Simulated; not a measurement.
**SiGe2N: a trial structure relaxed**

Where does this trial cell of SiGe2N go when cell and atoms are let free?

Method: DFT PBE, scalar-relativistic, plane waves, PAW.

## Step 1: The starting structure

The structure is tetragonal, space group P4/mmm (No. 123). The conventional cell has a = 4.038 Å, b = 4.038 Å, c = 3.330 Å, α = 90.00°, β = 90.00°, γ = 90.00°. Si (site symmetry 4/mmm) is surrounded by 4 Ge at 2.02 Å. Ge (site symmetry mmm) has 2 Si at 2.02 Å and 4 N at 2.62 Å as nearest neighbours. N (site symmetry 4/mmm) has 8 Ge at 2.62 Å as nearest neighbours.

Structure file:

```cif
data_structure
_symmetry_space_group_name_H-M 'P 1'
_symmetry_Int_Tables_number 1
_cell_length_a 4.0378
_cell_length_b 4.0378
_cell_length_c 3.3298
_cell_angle_alpha 90.000
_cell_angle_beta 90.000
_cell_angle_gamma 90.000
_cell_volume 54.29
loop_
_atom_site_label
_atom_site_type_symbol
_atom_site_fract_x
_atom_site_fract_y
_atom_site_fract_z
_atom_site_occupancy
Si1 Si 0.00000 0.00000 0.00000 1
Ge1 Ge 0.50000 0.00000 0.00000 1
Ge2 Ge 0.00000 0.50000 0.00000 1
N1 N 0.50000 0.50000 0.50000 1
```

Recipe of the guess: species swapped into a database cell of CaCuO2 (P4/mmm, No. 123), with N on the Ca sites, Si on the Cu sites and Ge on the O sites. The dimensions are guesses.

## Step 2: A first look at the guess

File input.yaml:

```yaml
crystal:
  lattice:
    - [4.03781908, 0.0, 0.0]
    - [0.0, 4.03781908, 0.0]
    - [0.0, 0.0, 3.32983932]
  atoms:
    - { symbol: Si, position: [0.0, 0.0, 0.0] }
    - { symbol: Ge, position: [0.5, 0.0, 0.0] }
    - { symbol: Ge, position: [0.0, 0.5, 0.0] }
    - { symbol: "N", position: [0.5, 0.5, 0.5] }
basis:
  ecutwfc: 420
kpoints:
  mp_grid: { grid: [4, 4, 6] }
hamiltonian:
  xc: pbe
scf:
  occupations: { method: gaussian, width: 0.1 }
  lower_state_search: "off"
output:
  forces: true
  stress: true
  eigenvalues: true
```

On the command line:

```bash
$ dft run input.yaml --threads 1 --pin off --max-ram 2560MiB --backend cpu --events-out ev --progress --plain --runs-dir out
```

Log, cut to the lines that bear on the results:

```text
[...]
SCF converged after 8 iterations
Free energy (F): -9600.946732 eV
[...]
E sigma→0 (E₀):  -9600.943879 eV
Entropy (-TS):   -0.005706 eV (-1.426 meV/atom)
Fermi energy:    11.565499 eV
[...]
--- Forces (eV/Å), atoms counted from 1 ---
  atom   1  Si     0.00000000     0.00000000     0.00000000
  atom   2  Ge    -0.00000000    -0.00000000     0.00000000
  atom   3  Ge     0.00000000     0.00000000     0.00000000
  atom   4  N      0.00000000     0.00000000     0.00000000
[...]
--- Stress (GPa, compression-positive) ---
       79.790531       0.000000       0.000000
        0.000000      79.790531       0.000000
        0.000000       0.000000     -16.880692
  P = ⅓ Tr σ = 47.5668 GPa (475.668 kbar)
--- Band table (eV; the first three rows and the last of 24) ---
  k-point 0: bands = ["-13.9511", "-13.8195", "-13.7579", "-13.7092", "-13.6633", "-13.6633", "-13.6263", "-13.6164", "-13.6164", "-13.5703", "-4.3288", "0.5770", "4.7495", "4.7495", "4.9174", "8.5315", "10.2471", "10.2471", "11.7102", "12.7833", "16.3506", "16.8226", "17.2635"]
[...]
```

Run time: 1.1 s. Hardware: 1 thread of Intel Xeon 6975P-C (Granite Rapids), shared host; peak memory 0.38 GiB.

Read-out: pressure 47.6 GPa, largest force 0.00 eV/Å, gap on this mesh none (metal). A cheap, loose relaxation comes first.

## Step 3: A loose first relaxation

input.yaml, as its differences from that of step 2:

```diff
@@ -23 +23,6 @@
   eigenvalues: true
+relax:
+  adjacent_minimum: "off"
+  f_tol: 0.04
+  max_steps: 70
+  cell: { stress_tol: 0.4 }
```

On the command line:

```bash
$ dft run input.yaml --threads 1 --pin off --max-ram 2560MiB --backend cpu --events-out ev --progress --plain --runs-dir out
```

Log:

```text
Warning: RAYON_NUM_THREADS=1 ignored (pool sized by the plan → 1); use --threads N
Engine: dft, x86_64-unknown-linux-gnu
Pseudopotentials: kind: paw
Pseudopotential: Si, paw, valence charge 4, recommended cutoff 420 eV (normal), Si.paw
Pseudopotential: Ge, paw, valence charge 14, recommended cutoff 420 eV (normal), Ge.paw
Pseudopotential: N, paw, valence charge 5, recommended cutoff 420 eV (normal), N.paw
Functional definition: PBE
  parameter kappa = 0.804
  parameter beta = 0.06672455060314922
  exchange = pbe_x(kappa = kappa, mu = beta*pi^2/3)
  correlation = pbe_c(beta = beta)
Crystal: 4 atoms, lattice volume = 54.290 Å³
Basis set: ecut = 420 eV, 1051 PW (Γ), exchange–correlation on 54×54×48 points (8 copies of the dense FFT grid, shifted against one another)
Bands: 23, of which v1, the nominal top of the filled ones, is band 19 counted from 1 (18 counted from 0)
Symmetry: 16 space group operations
Space group: P4/mmm (ITA 123), of the structure as read, at distance tolerance 3.8e-5 Å
k-points: 24 of 96
Non-local potential: Si, projectors of the file, l = 0: 2, l = 1: 2, l = 2: 2
Non-local potential: Ge, projectors of the file, l = 0: 2, l = 1: 2, l = 2: 3, l = 3: 1
Non-local potential: N, projectors of the file, l = 0: 2, l = 1: 2, l = 2: 1
PAW form: soft (Blöchl's): semilocal exchange-correlation on the pseudo side does not see the compensation charge
PAW one-centre angular grid: Si, 110 points (default); XC on 64 Gauss nodes
PAW one-centre angular grid: Ge, 590 points (default); XC on 64 Gauss nodes
PAW one-centre angular grid: N, 110 points (default); XC on 64 Gauss nodes
Initial density: superposition of atomic densities (neutral atoms: chi_scale 0, normalization atom), corrected by the library's trained network
Initial wavefunctions: pseudopotential atomic-orbital guess
Functional: x = pbe(κ = 0.804, μ = 0.2195149727645171), c = pbe(β = 0.06672455060314922)
SCF iter   1: F=—  HF=-9600.986871 eV  |F-HF|=—  |Δ(HF+E_count)|=         —  Δρ=1.38e-2  dr2=2.15e-1  ethr=1.77e-3  ⟨swp⟩=5.8  Hψ=2574  notcnv=0
preconditioner: auto → Resta (q_TF=auto, 2.559 Å⁻¹)  ε∞=3.5  [insulator: Δε(μ)=0.106 eV  Ē_g=19.503 eV  σ=0.100 eV  W_gap=0.54  n_scr=18 (ndim 8)  ℏωp=30.7 eV  f_vac=0.000  D(μ)=0.85/eV (n_scr^D=4)  ε∞_Penn≈3.5]
SCF iter   2: F=—  HF=-9600.955741 eV  |F-HF|=—  |Δ(HF+E_count)|=   3.11e-2  Δρ=6.60e-3  dr2=5.07e-2  ethr=5.81e-4  ⟨swp⟩=1.1  Hψ=750  notcnv=0
preconditioner: auto → Kerker (q_TF=auto, 2.559 Å⁻¹)  [metal: Δε(μ)=0.031 eV  Ē_g=19.502 eV  σ=0.100 eV  W_gap=0.17  n_scr=18 (ndim 8)  ℏωp=30.7 eV  f_vac=0.000  D(μ)=1.14/eV (n_scr^D=6)]
SCF iter   3: F=—  HF=-9600.946618 eV  |F-HF|=—  |Δ(HF+E_count)|=   9.12e-3  Δρ=1.41e-3  dr2=1.09e-3  ethr=1.37e-4  ⟨swp⟩=2.0  Hψ=644  notcnv=0
SCF iter   4: F=—  HF=-9600.946561 eV  |F-HF|=—  |Δ(HF+E_count)|=   5.64e-5  Δρ=6.19e-4  dr2=3.06e-4  ethr=2.95e-6  ⟨swp⟩=2.0  Hψ=986  notcnv=0
SCF iter   5: F=—  HF=-9600.946423 eV  |F-HF|=—  |Δ(HF+E_count)|=   1.38e-4  Δρ=3.15e-4  dr2=8.76e-5  ethr=8.28e-7  ⟨swp⟩=2.2  Hψ=907  notcnv=0
SCF iter   6: F=—  HF=-9600.946735 eV  |F-HF|=—  |Δ(HF+E_count)|=   3.12e-4  Δρ=1.58e-4  dr2=2.50e-5  ethr=2.37e-7  ⟨swp⟩=2.0  Hψ=687  notcnv=0
SCF iter   7: F=—  HF=-9600.946732 eV  |F-HF|=—  |Δ(HF+E_count)|=   3.28e-6  Δρ=4.76e-5  dr2=2.26e-6  ethr=6.75e-8  ⟨swp⟩=1.5  Hψ=559  notcnv=0
SCF iter   8: F=-9600.946732 eV  HF=-9600.946732 eV  |F-HF|=5.09e-8  |Δ(HF+E_count)|=   2.71e-7  Δρ=7.63e-6  dr2=6.17e-8  ethr=2.70e-10  ⟨swp⟩=5.2  Hψ=2086  notcnv=0
SCF 1 converged in 8 iterations: F = -9600.946732 eV  dr2 = 6.17e-8
relax step   1: F+E_penalty+E_count = -9600.94673181 eV  Δ(F+E_penalty+E_count) = +0.000e0 eV  max|allowed force component| = 1.686e-29 eV/Å  Δτ_max = 0.0000 Å  P = +47.567 GPa  Ω = 54.290 Å³  (8 SCF iters, dr2 threshold 1.00e-7 eV, accepted)
Crystal: 4 atoms, lattice volume = 58.746 Å³
Basis set: ecut = 420 eV, 1131 PW (Γ), exchange–correlation on 54×54×48 points (8 copies of the dense FFT grid, shifted against one another)
Initial density: handed on by an earlier stage of this run
Initial wavefunctions: those handed on with the density
iter 1 solved again at ethr=5.73e-4 eV; its pass at ethr=3.10e-3 eV (dr2=2.12e-1 eV) is discarded
SCF iter   1: F=—  HF=-9603.097788 eV  |F-HF|=—  |Δ(HF+E_count)|=         —  Δρ=1.36e-2  dr2=2.16e-1  ethr=5.73e-4  ⟨swp⟩=1.0  Hψ=3071  notcnv=0
preconditioner: auto → Resta (q_TF=auto, 2.526 Å⁻¹)  ε∞=3.4  [insulator: Δε(μ)=0.187 eV  Ē_g=19.071 eV  σ=0.100 eV  W_gap=0.78  n_scr=18 (ndim 8)  ℏωp=29.5 eV  f_vac=0.000  D(μ)=0.59/eV (n_scr^D=0)  ε∞_Penn≈3.4]
SCF iter   2: F=—  HF=-9603.051914 eV  |F-HF|=—  |Δ(HF+E_count)|=   4.59e-2  Δρ=6.97e-3  dr2=5.35e-2  ethr=5.73e-4  ⟨swp⟩=1.8  Hψ=593  notcnv=0
SCF iter   3: F=—  HF=-9603.037038 eV  |F-HF|=—  |Δ(HF+E_count)|=   1.49e-2  Δρ=8.32e-4  dr2=3.72e-4  ethr=1.45e-4  ⟨swp⟩=2.0  Hψ=805  notcnv=0  defer=2
SCF iter   4: F=—  HF=-9603.037437 eV  |F-HF|=—  |Δ(HF+E_count)|=   3.99e-4  Δρ=2.75e-4  dr2=3.66e-5  ethr=1.01e-6  ⟨swp⟩=2.1  Hψ=1104  notcnv=0  defer=2
SCF iter   5: F=—  HF=-9603.037413 eV  |F-HF|=—  |Δ(HF+E_count)|=   2.32e-5  Δρ=1.11e-4  dr2=5.36e-6  ethr=9.89e-8  ⟨swp⟩=2.0  Hψ=976  notcnv=0  defer=2
SCF iter   6: F=-9603.037413 eV  HF=-9603.037413 eV  |F-HF|=4.18e-8  |Δ(HF+E_count)|=   2.21e-7  Δρ=2.80e-5  dr2=3.44e-7  ethr=1.08e-9  ⟨swp⟩=4.8  Hψ=2596  notcnv=0
SCF 2 converged in 6 iterations: F = -9603.037413 eV  dr2 = 3.44e-7
relax step   2: F+E_penalty+E_count = -9603.03741321 eV  Δ(F+E_penalty+E_count) = -2.091e0 eV  max|allowed force component| = 9.762e-30 eV/Å  Δτ_max = 0.0000 Å  P = +22.402 GPa  Ω = 58.746 Å³  energy of the carried Pulay correction = -5.918e-3 eV  (6 SCF iters, dr2 threshold 4.00e-7 eV, accepted)
Crystal: 4 atoms, lattice volume = 60.273 Å³
Basis set: ecut = 420 eV, 1195 PW (Γ), exchange–correlation on 54×54×48 points (8 copies of the dense FFT grid, shifted against one another)
iter 1 solved again at ethr=1.61e-4 eV; its pass at ethr=3.10e-3 eV (dr2=5.94e-2 eV) is discarded
SCF iter   1: F=—  HF=-9604.123916 eV  |F-HF|=—  |Δ(HF+E_count)|=         —  Δρ=7.87e-3  dr2=6.09e-2  ethr=1.61e-4  ⟨swp⟩=1.0  Hψ=3321  notcnv=0
preconditioner: auto → Resta (q_TF=auto, 2.515 Å⁻¹)  ε∞=3.4  [insulator: Δε(μ)=0.197 eV  Ē_g=18.924 eV  σ=0.100 eV  W_gap=0.61  n_scr=18 (ndim 8)  ℏωp=29.1 eV  f_vac=0.000  D(μ)=2.50/eV (n_scr^D=18)  ε∞_Penn≈3.4]
SCF iter   2: F=—  HF=-9604.109538 eV  |F-HF|=—  |Δ(HF+E_count)|=   1.44e-2  Δρ=4.20e-3  dr2=1.63e-2  ethr=1.61e-4  ⟨swp⟩=1.3  Hψ=573  notcnv=0
SCF iter   3: F=—  HF=-9604.104880 eV  |F-HF|=—  |Δ(HF+E_count)|=   4.66e-3  Δρ=5.45e-4  dr2=1.22e-4  ethr=4.40e-5  ⟨swp⟩=2.0  Hψ=723  notcnv=0
SCF iter   4: F=—  HF=-9604.104931 eV  |F-HF|=—  |Δ(HF+E_count)|=   5.05e-5  Δρ=2.49e-4  dr2=2.58e-5  ethr=3.29e-7  ⟨swp⟩=2.0  Hψ=1012  notcnv=0
SCF iter   5: F=—  HF=-9604.104914 eV  |F-HF|=—  |Δ(HF+E_count)|=   1.69e-5  Δρ=8.29e-5  dr2=3.77e-6  ethr=6.97e-8  ⟨swp⟩=2.0  Hψ=952  notcnv=0
SCF iter   6: F=-9604.104915 eV  HF=-9604.104915 eV  |F-HF|=3.96e-8  |Δ(HF+E_count)|=   8.44e-7  Δρ=1.57e-5  dr2=1.53e-7  ethr=1.08e-9  ⟨swp⟩=4.1  Hψ=2754  notcnv=0
SCF 3 converged in 6 iterations: F = -9604.104915 eV  dr2 = 1.53e-7
relax step   3: F+E_penalty+E_count = -9604.10491464 eV  Δ(F+E_penalty+E_count) = -1.068e0 eV  max|allowed force component| = 9.984e-30 eV/Å  Δτ_max = 0.0000 Å  P = +10.546 GPa  Ω = 60.273 Å³  energy of the carried Pulay correction = -7.897e-3 eV  (6 SCF iters, dr2 threshold 4.00e-7 eV, accepted)
[... from here on, the SCF cycles and remarks between the steps are left out ...]
relax step   4: F+E_penalty+E_count = -9604.66849681 eV  Δ(F+E_penalty+E_count) = -5.636e-1 eV  max|allowed force component| = 1.617e-29 eV/Å  Δτ_max = 0.0000 Å  P = -0.803 GPa  Ω = 63.651 Å³  energy of the carried Pulay correction = -1.201e-2 eV  (7 SCF iters, dr2 threshold 4.00e-7 eV, accepted)
relax step   5: F+E_penalty+E_count = -9604.97436137 eV  Δ(F+E_penalty+E_count) = -3.059e-1 eV  max|allowed force component| = 1.183e-29 eV/Å  Δτ_max = 0.0000 Å  P = -1.398 GPa  Ω = 61.824 Å³  energy of the carried Pulay correction = -9.898e-3 eV  (6 SCF iters, dr2 threshold 4.00e-7 eV, accepted)
relax step   6: F+E_penalty+E_count = -9605.10549012 eV  Δ(F+E_penalty+E_count) = -1.311e-1 eV  max|allowed force component| = 4.667e-29 eV/Å  Δτ_max = 0.0000 Å  P = +0.835 GPa  Ω = 59.378 Å³  energy of the carried Pulay correction = -6.948e-3 eV  (7 SCF iters, dr2 threshold 4.00e-7 eV, accepted)
relax step   7: F+E_penalty+E_count = -9605.10789706 eV  Δ(F+E_penalty+E_count) = -2.407e-3 eV  max|allowed force component| = 3.979e-29 eV/Å  Δτ_max = 0.0000 Å  P = -0.332 GPa  Ω = 59.894 Å³  energy of the carried Pulay correction = -7.597e-3 eV  (6 SCF iters, dr2 threshold 4.00e-7 eV, accepted)
relax step   8: F+E_penalty+E_count = -9605.10920399 eV  Δ(F+E_penalty+E_count) = -1.307e-3 eV  max|allowed force component| = 2.810e-30 eV/Å  Δτ_max = 0.0000 Å  P = -0.113 GPa  Ω = 59.694 Å³  energy of the carried Pulay correction = -7.353e-3 eV  (6 SCF iters, dr2 threshold 4.00e-7 eV, accepted)
relax step   9: F+E_penalty+E_count = -9605.24190456 eV  Δ(F+E_penalty+E_count) = -1.327e-1 eV  max|allowed force component| = 4.930e-30 eV/Å  Δτ_max = 0.0000 Å  P = +2.566 GPa  Ω = 59.694 Å³  stress off target by 3.85e0 GPa  SCF on the basis re-selected at this cell (its energy is not comparable with the rows above)  (7 SCF iters)
relax step  10: F+E_penalty+E_count = -9605.26184657 eV  Δ(F+E_penalty+E_count) = -1.994e-2 eV  max|allowed force component| = 1.381e-29 eV/Å  Δτ_max = 0.0000 Å  P = +0.641 GPa  Ω = 60.687 Å³  energy of the carried Pulay correction = -1.274e-3 eV  (6 SCF iters, dr2 threshold 4.00e-7 eV, accepted)
relax step  11: F+E_penalty+E_count = -9605.26223358 eV  Δ(F+E_penalty+E_count) = -3.870e-4 eV  max|allowed force component| = 5.187e-29 eV/Å  Δτ_max = 0.0000 Å  P = -0.076 GPa  Ω = 61.185 Å³  energy of the carried Pulay correction = -1.951e-3 eV  (6 SCF iters, dr2 threshold 4.00e-7 eV, accepted)
Basis set: ecut = 420 eV, 1197 PW (Γ), exchange–correlation on 72×72×36 points (8 copies of the dense FFT grid, shifted against one another)
iter 1 solved again at ethr=5.48e-7 eV; its pass at ethr=3.10e-3 eV (dr2=2.03e-4 eV) is discarded
SCF iter   1: F=—  HF=-9605.261786 eV  |F-HF|=—  |Δ(HF+E_count)|=         —  Δρ=8.55e-4  dr2=1.22e-5  ethr=5.48e-7  ⟨swp⟩=2.4  Hψ=3678  notcnv=0
preconditioner: auto → Kerker (q_TF=auto, 2.509 Å⁻¹)  [metal: Δε(μ)=0.031 eV  Ē_g=18.738 eV  σ=0.100 eV  W_gap=0.17  n_scr=10 (ndim 8)  ℏωp=28.9 eV  f_vac=0.000  D(μ)=2.91/eV (n_scr^D=30)]
SCF iter   2: F=—  HF=-9605.263616 eV  |F-HF|=—  |Δ(HF+E_count)|=   1.83e-3  Δρ=4.33e-4  dr2=2.64e-6  ethr=3.31e-8  ⟨swp⟩=2.1  Hψ=644  notcnv=0
SCF iter   3: F=—  HF=-9605.264241 eV  |F-HF|=—  |Δ(HF+E_count)|=   6.25e-4  Δρ=2.47e-5  dr2=1.52e-8  ethr=7.15e-9  ⟨swp⟩=2.0  Hψ=655  notcnv=0
SCF iter   4: F=—  HF=-9605.264243 eV  |F-HF|=—  |Δ(HF+E_count)|=   1.92e-6  Δρ=3.68e-6  dr2=3.85e-9  ethr=4.12e-11  ⟨swp⟩=2.0  Hψ=996  notcnv=0
iter 5 did not close the SCF: its close was put off for the readings that it lacked (scf_convergence_deferred on its scf_iter line)
SCF iter   5: F=-9605.264243 eV  HF=-9605.264243 eV  |F-HF|=1.35e-10  |Δ(HF+E_count)|=   1.26e-8  Δρ=1.20e-6  dr2=5.91e-10  ethr=1.04e-11  ⟨swp⟩=2.0  Hψ=803  notcnv=0
SCF iter   6: F=-9605.264243 eV  HF=-9605.264243 eV  |F-HF|=3.64e-12  |Δ(HF+E_count)|=  3.57e-10  Δρ=2.06e-7  dr2=2.54e-11  ethr=1.60e-12  ⟨swp⟩=2.4  Hψ=1694  notcnv=0
SCF 12 converged in 6 iterations: F = -9605.264243 eV  dr2 = 2.54e-11
relax step  12: F+E_penalty+E_count = -9605.26424339 eV  Δ(F+E_penalty+E_count) = -2.010e-3 eV  max|allowed force component| = 5.384e-29 eV/Å  Δτ_max = 0.0000 Å  P = -0.078 GPa  Ω = 61.185 Å³  stress off target by 1.95e-1 GPa  SCF on the basis re-selected at this cell (its energy is not comparable with the rows above)  (6 SCF iters)
basis re-selected at this cell: Δ(F+E_penalty+E_count) = -2.010e-3 eV, ΔP = -0.001 GPa vs the last step (what re-selecting the basis moved, of the pressure what is left beyond the Pulay correction that the steps carried, after the strain that the cell walked since its last selection, with what the two solves' SCF thresholds leave and, on support functions, any second-order correction that the steps lacked; it is no measure of the basis error at this ecutwfc). The dense FFT grid was sized anew with the basis: this SCF ran on 36×36×18 points, the steps before it on 32×32×18, so part of this shift can come from that change (see relax.cell in the input reference). This SCF's stress stands 1.95e-1 GPa from its target on what of the cell is left free (relax.cell.stress_tol is 4.00e-1 GPa) and its largest allowed force component is 5.38e-29 eV/Å (relax.f_tol is 4.00e-2 eV/Å): within both
SCF converged after 6 iterations
Free energy (F): -9605.264243 eV
Harris-Foulkes:  -9605.264243 eV  (|F-HF|=3.64e-12)
Internal energy: -9605.249715 eV  (E = F + TS)
E sigma→0 (E₀):  -9605.256979 eV
Entropy (-TS):   -0.014528 eV (-3.632 meV/atom)
Fermi energy:    9.756978 eV
--- Per-component energies (eV) ---
  E_band       = -230.316773
  E_kinetic    = 382.529268
  E_local      = -4791.286465  (includes V_loc(G=0)·N_el)
  E_nonlocal   = 905.511305
  E_hartree    = 2079.233906
  E_xc         = -264.550334
  E_vxc        = -249.664672  (∫ρ·V_xc dr)
  E_paw        = -4672.853474  (= ΣΔE_a)
  E_vpaw       = -635.874759  (= ΣTr[D̂ρ^β])
  E_aug_tail   = 0.000753  (compensation charges beyond the density's cutoff)
  E_ewald      = -3243.834673
  E_smearing   = -0.014528  (= −TS)
  E_closure    = -0.000000  (closes the sum)
  Σ components = -9605.264243   (vs F -9605.264243, Δ=0.00e0)
--- Forces (eV/Å), atoms counted from 1 ---
  atom   1  Si     0.00000000     0.00000000     0.00000000
  atom   2  Ge    -0.00000000    -0.00000000    -0.00000000
  atom   3  Ge    -0.00000000    -0.00000000     0.00000000
  atom   4  N     -0.00000000    -0.00000000    -0.00000000
  max |Σ_I F_I| component: 1.71e-28 eV/Å
--- Stress (GPa, compression-positive) ---
       -0.019215      -0.000000      -0.000000
       -0.000000      -0.019215      -0.000000
       -0.000000      -0.000000      -0.194718
  P = ⅓ Tr σ = -0.0777 GPa (-0.777 kbar)
--- Band table (eV; the first three rows and the last of 24) ---
  k-point 0: bands = ["-15.1680", "-15.1549", "-15.0295", "-15.0135", "-14.9951", "-14.9850", "-14.9850", "-14.9664", "-14.9139", "-14.9139", "-4.7392", "-1.4211", "0.9369", "3.6458", "3.6458", "5.8143", "7.3764", "7.3764", "11.0181", "13.7230", "14.7742", "14.7742", "16.5282"]
  k-point 1: bands = ["-15.1089", "-15.0948", "-15.0230", "-15.0102", "-15.0082", "-15.0082", "-14.9895", "-14.9642", "-14.9379", "-14.9379", "-4.2786", "-1.0725", "1.5035", "4.1733", "4.1733", "6.2258", "7.7708", "7.7708", "9.6286", "12.1310", "14.2520", "14.6105", "14.6105"]
  k-point 2: bands = ["-15.0542", "-15.0542", "-15.0280", "-15.0084", "-15.0036", "-14.9854", "-14.9854", "-14.9732", "-14.9600", "-14.9446", "-3.0758", "-0.1774", "3.2024", "5.6427", "5.6427", "5.9221", "7.8485", "8.5876", "8.5876", "9.0006", "10.6913", "13.7558", "13.7558"]
  k-point 23: bands = ["-15.0855", "-15.0695", "-15.0181", "-15.0058", "-15.0058", "-15.0016", "-14.9823", "-14.9823", "-14.8990", "-14.8990", "-1.9814", "2.8653", "3.1891", "3.1891", "5.2907", "5.2907", "5.5306", "5.9055", "10.8103", "10.8103", "12.8690", "13.2827", "15.5847"]
--- Relaxed structure (10 steps of the walk, 10 accepted, 2 SCFs on fresh bases) ---
  F+E_penalty+E_count = -9605.26424339 eV   max|allowed force component| = 5.384e-29 eV/Å   (the final SCF, on the basis selected at the relaxed cell)
  cell:  # Å, volume = 61.1848 Å³
    - [4.806861247187113, 1.5403152264045188e-34, 0.0]
    - [1.5403152264045188e-34, 4.806861247187113, 0.0]
    - [0.0, 0.0, 2.6480165845706343]
  atoms:
    - { symbol: Si, position: [3.829843691818555e-35, 4.394836975608366e-36, 0.0] }
    - { symbol: Ge, position: [0.49999999999999994, -1.5032766039776576e-36, 0.0] }
    - { symbol: Ge, position: [-4.4448370253267225e-35, 0.49999999999999994, 0.0] }
    - { symbol: N, position: [0.49999999999999994, 0.49999999999999994, 0.5] }
```

Wall time 15 s (1 thread of Intel Xeon 6975P-C (Granite Rapids), shared host); peak memory 0.41 GiB.

The steps of the relaxation:

```
step  energy from step 1 (eV/cell)  largest force component (eV/Å)  pressure (GPa)  volume (Å³)
   1                        0.0000                          0.0000           47.57        54.29
   2                       -2.0907                          0.0000           22.40        58.75
   3                       -3.1582                          0.0000           10.55        60.27
   4                       -3.7218                          0.0000           -0.80        63.65
   5                       -4.0276                          0.0000           -1.40        61.82
   6                       -4.1588                          0.0000            0.84        59.38
   7                       -4.1612                          0.0000           -0.33        59.89
   8                       -4.1625                          0.0000           -0.11        59.69
   9                       -4.2952                          0.0000            2.57        59.69
  10                       -4.3151                          0.0000            0.64        60.69
  11                       -4.3155                          0.0000           -0.08        61.18
  12                       -4.3175                          0.0000           -0.08        61.18
```

Step 1 is the start. Steps 9, 12 each repeat the geometry before them on a plane-wave basis chosen anew, so the energy can jump there without any move.

|  | before | after | change |
| --- | --- | --- | --- |
| a (Å) | 4.038 | 4.807 | +19.0 % |
| b (Å) | 4.038 | 4.807 | +19.0 % |
| c (Å) | 3.330 | 2.648 | -20.5 % |
| volume (Å³/atom) | 13.57 | 15.30 | +12.7 % |
| shortest distance (Å) | 2.019 | 2.403 | +19.0 % |
| space group (0.01 Å) | P4/mmm | P4/mmm | same |

The run keeps the 16 symmetry operations of the start, so it could not have lowered the symmetry.

(Continued in part 2 of 2.)
